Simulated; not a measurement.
# AlGaHO (doublet): PBE, r2SCAN, PBE0, B3LYP, r2SCAN0 over vertical spin and charge gaps and displaced geometries, cc-pVDZ

Aim: run AlGaHO (doublet) with these functionals over vertical spin and charge gaps and displaced geometries, and hold them against the top wave-function level at the same points.

Computed with an electronic-structure code, Gaussian basis. Level: cc-pVDZ, all electrons in the functionals.

The runs, in order: PBE, r2SCAN, PBE0, B3LYP, r2SCAN0, at charge 0, doublet; charge 0, quartet; charge 1, singlet; charge 1, triplet; displaced geometry v1; displaced geometry v2 (not every functional at every point).

23 further runs of the same task are left out: 3 for a known fault of the program, 8 that didn't finish, 12 set aside as unsound or not needed.

## 1. The geometry

The geometry is a PBE0/def2-TZVP stationary point (not a proven minimum). No spin-orbit coupling is included. The filled d shell of Ga may be among the frozen orbitals whatever the setting's name suggests; the logs give the count.

4 atoms, charge 0, spin multiplicity 2.

Atoms are counted from 1 here; the program's logs count them from 0.

Bond lengths: Al1–Ga2 2.683 Å, Ga2–O3 1.754 Å, O3–H4 0.952 Å. Angles: Al1–Ga2–O3 180.0°, Ga2–O3–H4 180.0°.

No dispersion term is added. B3LYP takes the VWN-RPA correlation.

The geometry shown and the zero of energy belong to the point charge 0, doublet. The yardstick, UCCSDT(Q), and other wave-function levels (R restricted, U unrestricted, valence and pair active spaces) come from earlier runs.

## 2. PBE, charge 0, doublet

in.yaml

```yaml
crystal:
  periodic: [false, false, false]
  atoms:
    - {symbol: Al, position_ang: [0.000000, 0.000000, -3.127100]}
    - {symbol: Ga, position_ang: [0.000000, 0.000000, -0.444100]}
    - {symbol: O, position_ang: [0.000000, 0.000000, 1.309800]}
    - {symbol: H, position_ang: [0.000000, 0.000000, 2.261400]}
basis:
  gaussian: {orbitals: cc-pVDZ}
magnetization: {spin_polarized: true, initial_magnetization: 1}
hamiltonian: {xc: {name: PBE}}
output: {orbitals: {seedname: orbitals}}
```

Run with:

```sh
$ dft run in.yaml --threads 1 --pin off --events-out ev --progress --plain --max-ram 2393MiB
```

Standard output, cut to the lines that bear on the results:

```text
Functional definition: PBE
  name "PBE"
  cite "Perdew, Burke & Ernzerhof, Phys. Rev. Lett. 77, 3865 (1996) doi:10.1103/PhysRevLett.77.3865"
  parent pbe
[...]
824 factors; their error is unknown
[...]
mean field -61022.93122221 eV, -2242.5513595878 hartree, gradient 4.2e-5 eV, S^2 0.754422; 2 other end points of the search recorded, 0 dependent functions left out
reference -61022.93125661 eV, -2242.5513608521 hartree; 27, 26 occupied and 37, 38 virtual orbitals, 824 factors
Total energy: -61022.93125661 eV, -2242.5513608521 hartree
```

Wall time 3.2 s (1 thread of Arm Neoverse V2, shared host).

From the report: ⟨S²⟩ of the determinant 0.754 (pure doublet: 0.75).

## 3. PBE, charge 0, quartet

in.yaml: that of step 2 with these lines changed.

```diff
@@ -9,3 +9,3 @@
   gaussian: {orbitals: cc-pVDZ}
-magnetization: {spin_polarized: true, initial_magnetization: 1}
+magnetization: {spin_polarized: true, initial_magnetization: 3}
 hamiltonian: {xc: {name: PBE}}
```

Same command.

Standard output, cut to the lines that bear on the results:

```text
Functional definition: PBE
  name "PBE"
  cite "Perdew, Burke & Ernzerhof, Phys. Rev. Lett. 77, 3865 (1996) doi:10.1103/PhysRevLett.77.3865"
  parent pbe
[...]
824 factors; their error is unknown
[...]
mean field -61021.02835337 eV, -2242.4814304477 hartree, gradient 5.8e-5 eV, S^2 3.752032; 0 other end points of the search recorded, 0 dependent functions left out
reference -61021.02838872 eV, -2242.4814317468 hartree; 28, 25 occupied and 36, 39 virtual orbitals, 824 factors
Total energy: -61021.02838872 eV, -2242.4814317468 hartree
```

Run time: 2.3 s. Hardware: 1 thread of Arm Neoverse V2, shared host.

From the report: ⟨S²⟩ of the determinant 3.752 (pure quartet: 3.75).

From charge 0, doublet: +1.903 eV.

## 4. PBE, charge 1, singlet

in.yaml: that of step 3 with these lines changed.

```diff
@@ -9,3 +9,3 @@
   gaussian: {orbitals: cc-pVDZ}
-magnetization: {spin_polarized: true, initial_magnetization: 3}
+total_charge: 1
 hamiltonian: {xc: {name: PBE}}
```

The command is unchanged.

Standard output, cut to the lines that bear on the results:

```text
Functional definition: PBE
  name "PBE"
  cite "Perdew, Burke & Ernzerhof, Phys. Rev. Lett. 77, 3865 (1996) doi:10.1103/PhysRevLett.77.3865"
  parent pbe
[...]
824 factors; their error is unknown
[...]
mean field -61016.99206245 eV, -2242.3330994924 hartree, gradient 2.3e-5 eV, S^2 0.000000; 0 other end points of the search recorded, 0 dependent functions left out
reference -61016.99209950 eV, -2242.3331008539 hartree; 26, 26 occupied and 38, 38 virtual orbitals, 824 factors
Total energy: -61016.99209950 eV, -2242.3331008539 hartree
```

Wall time 1.1 s (1 thread of Arm Neoverse V2, shared host).

From charge 0, doublet: +5.939 eV.

## 5. PBE, charge 1, triplet

in.yaml: that of step 4 with these lines changed.

```diff
@@ -10,2 +10,3 @@
 total_charge: 1
+magnetization: {spin_polarized: true, initial_magnetization: 2}
 hamiltonian: {xc: {name: PBE}}
```

Launched as before.

Standard output, cut to the lines that bear on the results:

```text
Functional definition: PBE
  name "PBE"
  cite "Perdew, Burke & Ernzerhof, Phys. Rev. Lett. 77, 3865 (1996) doi:10.1103/PhysRevLett.77.3865"
  parent pbe
[...]
824 factors; their error is unknown
[...]
mean field -61014.66758000 eV, -2242.2476763378 hartree, gradient 2.8e-6 eV, S^2 2.003081; 4 other end points of the search recorded, 0 dependent functions left out
reference -61014.66761898 eV, -2242.2476777702 hartree; 27, 25 occupied and 37, 39 virtual orbitals, 824 factors
Total energy: -61014.66761898 eV, -2242.2476777702 hartree
```

Run time: 11 s. Hardware: 1 thread of Arm Neoverse V2, shared host.

From the report: ⟨S²⟩ of the determinant 2.003 (pure triplet: 2.00).

From charge 0, doublet: +8.264 eV.

## 6. PBE, displaced geometry v1

in.yaml

```yaml
crystal:
  periodic: [false, false, false]
  atoms:
    - {symbol: Al, position_ang: [0.002337, -0.001845, -3.104879]}
    - {symbol: Ga, position_ang: [0.001504, -0.017987, -0.433032]}
    - {symbol: O, position_ang: [0.049468, 0.041323, 1.278255]}
    - {symbol: H, position_ang: [-0.053309, -0.021491, 2.259657]}
basis:
  gaussian: {orbitals: cc-pVDZ}
magnetization: {spin_polarized: true, initial_magnetization: 1}
hamiltonian: {xc: {name: PBE}}
output: {orbitals: {seedname: orbitals}}
```

The command is unchanged.

Standard output, cut to the lines that bear on the results:

```text
Functional definition: PBE
  name "PBE"
  cite "Perdew, Burke & Ernzerhof, Phys. Rev. Lett. 77, 3865 (1996) doi:10.1103/PhysRevLett.77.3865"
  parent pbe
[...]
824 factors; their error is unknown
[...]
mean field -61022.87715103 eV, -2242.5493725088 hartree, gradient 7.8e-6 eV, S^2 0.754416; 5 other end points of the search recorded, 0 dependent functions left out
reference -61022.87718561 eV, -2242.5493737793 hartree; 27, 26 occupied and 37, 38 virtual orbitals, 824 factors
Total energy: -61022.87718561 eV, -2242.5493737793 hartree
```

It took 13 s on 1 thread of Arm Neoverse V2, shared host.

From the report: ⟨S²⟩ of the determinant 0.754 (pure doublet: 0.75).

From charge 0, doublet: +0.054 eV.

## 7. PBE, displaced geometry v2

in.yaml

```yaml
crystal:
  periodic: [false, false, false]
  atoms:
    - {symbol: Al, position_ang: [0.064568, 0.023749, -3.136259]}
    - {symbol: Ga, position_ang: [-0.100306, 0.032123, -0.441665]}
    - {symbol: O, position_ang: [-0.023685, -0.000301, 1.304055]}
    - {symbol: H, position_ang: [0.059423, -0.055571, 2.273869]}
basis:
  gaussian: {orbitals: cc-pVDZ}
magnetization: {spin_polarized: true, initial_magnetization: 1}
hamiltonian: {xc: {name: PBE}}
output: {orbitals: {seedname: orbitals}}
```

The command is unchanged.

Standard output, cut to the lines that bear on the results:

```text
Functional definition: PBE
  name "PBE"
  cite "Perdew, Burke & Ernzerhof, Phys. Rev. Lett. 77, 3865 (1996) doi:10.1103/PhysRevLett.77.3865"
  parent pbe
[...]
824 factors; their error is unknown
[...]
mean field -61022.93282040 eV, -2242.5514183202 hartree, gradient 1.1e-6 eV, S^2 0.754415; 3 other end points of the search recorded, 0 dependent functions left out
reference -61022.93285486 eV, -2242.5514195866 hartree; 27, 26 occupied and 37, 38 virtual orbitals, 824 factors
Total energy: -61022.93285486 eV, -2242.5514195866 hartree
```

Run time: 28 s. Hardware: 1 thread of Arm Neoverse V2, shared host.

From the report: ⟨S²⟩ of the determinant 0.754 (pure doublet: 0.75).

From charge 0, doublet: -0.002 eV.

## 8. r2SCAN, charge 0, doublet

in.yaml

```yaml
crystal:
  periodic: [false, false, false]
  atoms:
    - {symbol: Al, position_ang: [0.000000, 0.000000, -3.127100]}
    - {symbol: Ga, position_ang: [0.000000, 0.000000, -0.444100]}
    - {symbol: O, position_ang: [0.000000, 0.000000, 1.309800]}
    - {symbol: H, position_ang: [0.000000, 0.000000, 2.261400]}
basis:
  gaussian: {orbitals: cc-pVDZ}
magnetization: {spin_polarized: true, initial_magnetization: 1}
hamiltonian: {xc: {name: r2SCAN}}
output: {forces: true}
```

Launched as before.

Standard output:

```text
Functional definition: r2SCAN
  name "r2SCAN"
  cite "Furness, Kaplan, Ning, Perdew & Sun, J. Phys. Chem. Lett. 11, 8208 (2020) doi:10.1021/acs.jpclett.0c02405"
  cite "Furness, Kaplan, Ning, Perdew & Sun, J. Phys. Chem. Lett. 11, 9248 (2020) doi:10.1021/acs.jpclett.0c03077"
  parent r2scan
  parameter k0 = 0.174
  parameter k1 = 0.065
  parameter a1 = 4.9479
  exchange = r2scan_x(k0 = k0, k1 = k1, a1 = a1)
  correlation = r2scan_c
824 factors; their error is unknown
mean field evaluation 1: about -61028.3049 eV, gradient 4.0e1 eV
mean field evaluation 2: about -60871.6740 eV, gradient 1.3e2 eV
mean field evaluation 4: about -61031.8784 eV, gradient 1.5e1 eV
mean field evaluation 8: about -61034.4659 eV, gradient 8.9e-2 eV
mean field evaluation 16: about -61034.4276 eV, gradient 4.0e-4 eV
mean field evaluation 32: about -61033.5239 eV, gradient 3.7e0 eV
mean field -61034.42762278 eV, -2242.9738445163 hartree, gradient 2.3e-5 eV, S^2 0.758788; 2 other end points of the search recorded, 0 dependent functions left out
the calculation of the forces begins
reference -61034.42763744 eV, -2242.9738450548 hartree; 27, 26 occupied and 37, 38 virtual orbitals, 824 factors
Total energy: -61034.42763744 eV, -2242.9738450548 hartree
Atom 0 at     0.000000     0.000000    -3.127100 Å, force    -0.000000     0.000000     0.015643 eV/Å
Atom 1 at     0.000000     0.000000    -0.444100 Å, force     0.000000    -0.000000    -0.220703 eV/Å
Atom 2 at     0.000000     0.000000     1.309800 Å, force    -0.000000     0.000000    -0.183686 eV/Å
Atom 3 at     0.000000     0.000000     2.261400 Å, force    -0.000000     0.000000     0.388745 eV/Å
Dipole moment:     0.000000     0.000000     0.338613 e Å
```

Wall time 11 s (1 thread of Arm Neoverse V2, shared host).

From the report: ⟨S²⟩ of the determinant 0.759 (pure doublet: 0.75).

## 9. r2SCAN, charge 0, quartet

in.yaml: that of step 8 with these lines changed.

```diff
@@ -9,4 +9,3 @@
   gaussian: {orbitals: cc-pVDZ}
-magnetization: {spin_polarized: true, initial_magnetization: 1}
+magnetization: {spin_polarized: true, initial_magnetization: 3}
 hamiltonian: {xc: {name: r2SCAN}}
-output: {forces: true}
```

Same command.

Standard output, cut to the lines that bear on the results:

```text
Functional definition: r2SCAN
  name "r2SCAN"
  cite "Furness, Kaplan, Ning, Perdew & Sun, J. Phys. Chem. Lett. 11, 8208 (2020) doi:10.1021/acs.jpclett.0c02405"
  cite "Furness, Kaplan, Ning, Perdew & Sun, J. Phys. Chem. Lett. 11, 9248 (2020) doi:10.1021/acs.jpclett.0c03077"
  parent r2scan
[...]
824 factors; their error is unknown
[...]
mean field -61032.81438816 eV, -2242.9145592376 hartree, gradient 4.3e-5 eV, S^2 3.755443; 0 other end points of the search recorded, 0 dependent functions left out
reference -61032.81440315 eV, -2242.9145597883 hartree; 28, 25 occupied and 36, 39 virtual orbitals, 824 factors
Total energy: -61032.81440315 eV, -2242.9145597883 hartree
```

It took 7.5 s on 1 thread of Arm Neoverse V2, shared host.

From the report: ⟨S²⟩ of the determinant 3.755 (pure quartet: 3.75).

From charge 0, doublet: +1.613 eV.

## 10. r2SCAN, charge 1, singlet

in.yaml: that of step 9 with these lines changed.

```diff
@@ -9,3 +9,4 @@
   gaussian: {orbitals: cc-pVDZ}
-magnetization: {spin_polarized: true, initial_magnetization: 3}
+total_charge: 1
 hamiltonian: {xc: {name: r2SCAN}}
+output: {forces: true}
```

The command is unchanged.

Standard output, cut to the lines that bear on the results:

```text
Functional definition: r2SCAN
  name "r2SCAN"
  cite "Furness, Kaplan, Ning, Perdew & Sun, J. Phys. Chem. Lett. 11, 8208 (2020) doi:10.1021/acs.jpclett.0c02405"
  cite "Furness, Kaplan, Ning, Perdew & Sun, J. Phys. Chem. Lett. 11, 9248 (2020) doi:10.1021/acs.jpclett.0c03077"
  parent r2scan
[...]
824 factors; their error is unknown
[...]
Total energy: -61028.34702659 eV, -2242.7503867278 hartree
Atom 0 at     0.000000     0.000000    -3.127100 Å, force    -0.000000     0.000000    -1.061995 eV/Å
Atom 1 at     0.000000     0.000000    -0.444100 Å, force     0.000000    -0.000000     2.186626 eV/Å
Atom 2 at     0.000000     0.000000     1.309800 Å, force    -0.000000     0.000000    -1.780156 eV/Å
Atom 3 at     0.000000     0.000000     2.261400 Å, force    -0.000000     0.000000     0.655526 eV/Å
Dipole moment:     0.000000     0.000000    -0.921711 e Å
```

Wall time 3.2 s (1 thread of Arm Neoverse V2, shared host).

From charge 0, doublet: +6.081 eV.

## 11. r2SCAN, charge 1, triplet

in.yaml: that of step 10 with these lines changed.

```diff
@@ -10,2 +10,3 @@
 total_charge: 1
+magnetization: {spin_polarized: true, initial_magnetization: 2}
 hamiltonian: {xc: {name: r2SCAN}}
```

The command is unchanged.

Standard output:

```text
Functional definition: r2SCAN
  name "r2SCAN"
  cite "Furness, Kaplan, Ning, Perdew & Sun, J. Phys. Chem. Lett. 11, 8208 (2020) doi:10.1021/acs.jpclett.0c02405"
  cite "Furness, Kaplan, Ning, Perdew & Sun, J. Phys. Chem. Lett. 11, 9248 (2020) doi:10.1021/acs.jpclett.0c03077"
  parent r2scan
  parameter k0 = 0.174
  parameter k1 = 0.065
  parameter a1 = 4.9479
  exchange = r2scan_x(k0 = k0, k1 = k1, a1 = a1)
  correlation = r2scan_c
824 factors; their error is unknown
mean field evaluation 1: about -61001.8722 eV, gradient 7.2e1 eV
mean field evaluation 2: about -60662.1248 eV, gradient 1.5e2 eV
mean field evaluation 4: about -60953.3739 eV, gradient 8.4e1 eV
mean field evaluation 8: about -61026.3449 eV, gradient 5.9e-1 eV
mean field evaluation 16: about -61026.3101 eV, gradient 1.3e-3 eV
mean field evaluation 32: about -61018.8438 eV, gradient 2.7e1 eV
mean field evaluation 64: about -61025.7507 eV, gradient 9.7e0 eV
mean field -61026.31007446 eV, -2242.6755301178 hartree, gradient 1.6e-5 eV, S^2 2.008025; 7 other end points of the search recorded, 0 dependent functions left out
the calculation of the forces begins
reference -61026.31009062 eV, -2242.6755307116 hartree; 27, 25 occupied and 37, 39 virtual orbitals, 824 factors
Total energy: -61026.31009062 eV, -2242.6755307116 hartree
Atom 0 at     0.000000     0.000000    -3.127100 Å, force    -0.000000     0.000000     1.149590 eV/Å
Atom 1 at     0.000000     0.000000    -0.444100 Å, force     0.000000    -0.000000     0.672897 eV/Å
Atom 2 at     0.000000     0.000000     1.309800 Å, force    -0.000000     0.000000    -2.428247 eV/Å
Atom 3 at     0.000000     0.000000     2.261400 Å, force     0.000000     0.000000     0.605761 eV/Å
Dipole moment:     0.000000     0.000000    -0.939275 e Å
```

Run time: 34 s. Hardware: 1 thread of Arm Neoverse V2, shared host.

From the report: ⟨S²⟩ of the determinant 2.008 (pure triplet: 2.00).

From charge 0, doublet: +8.118 eV.

[end of part 1 of 3]
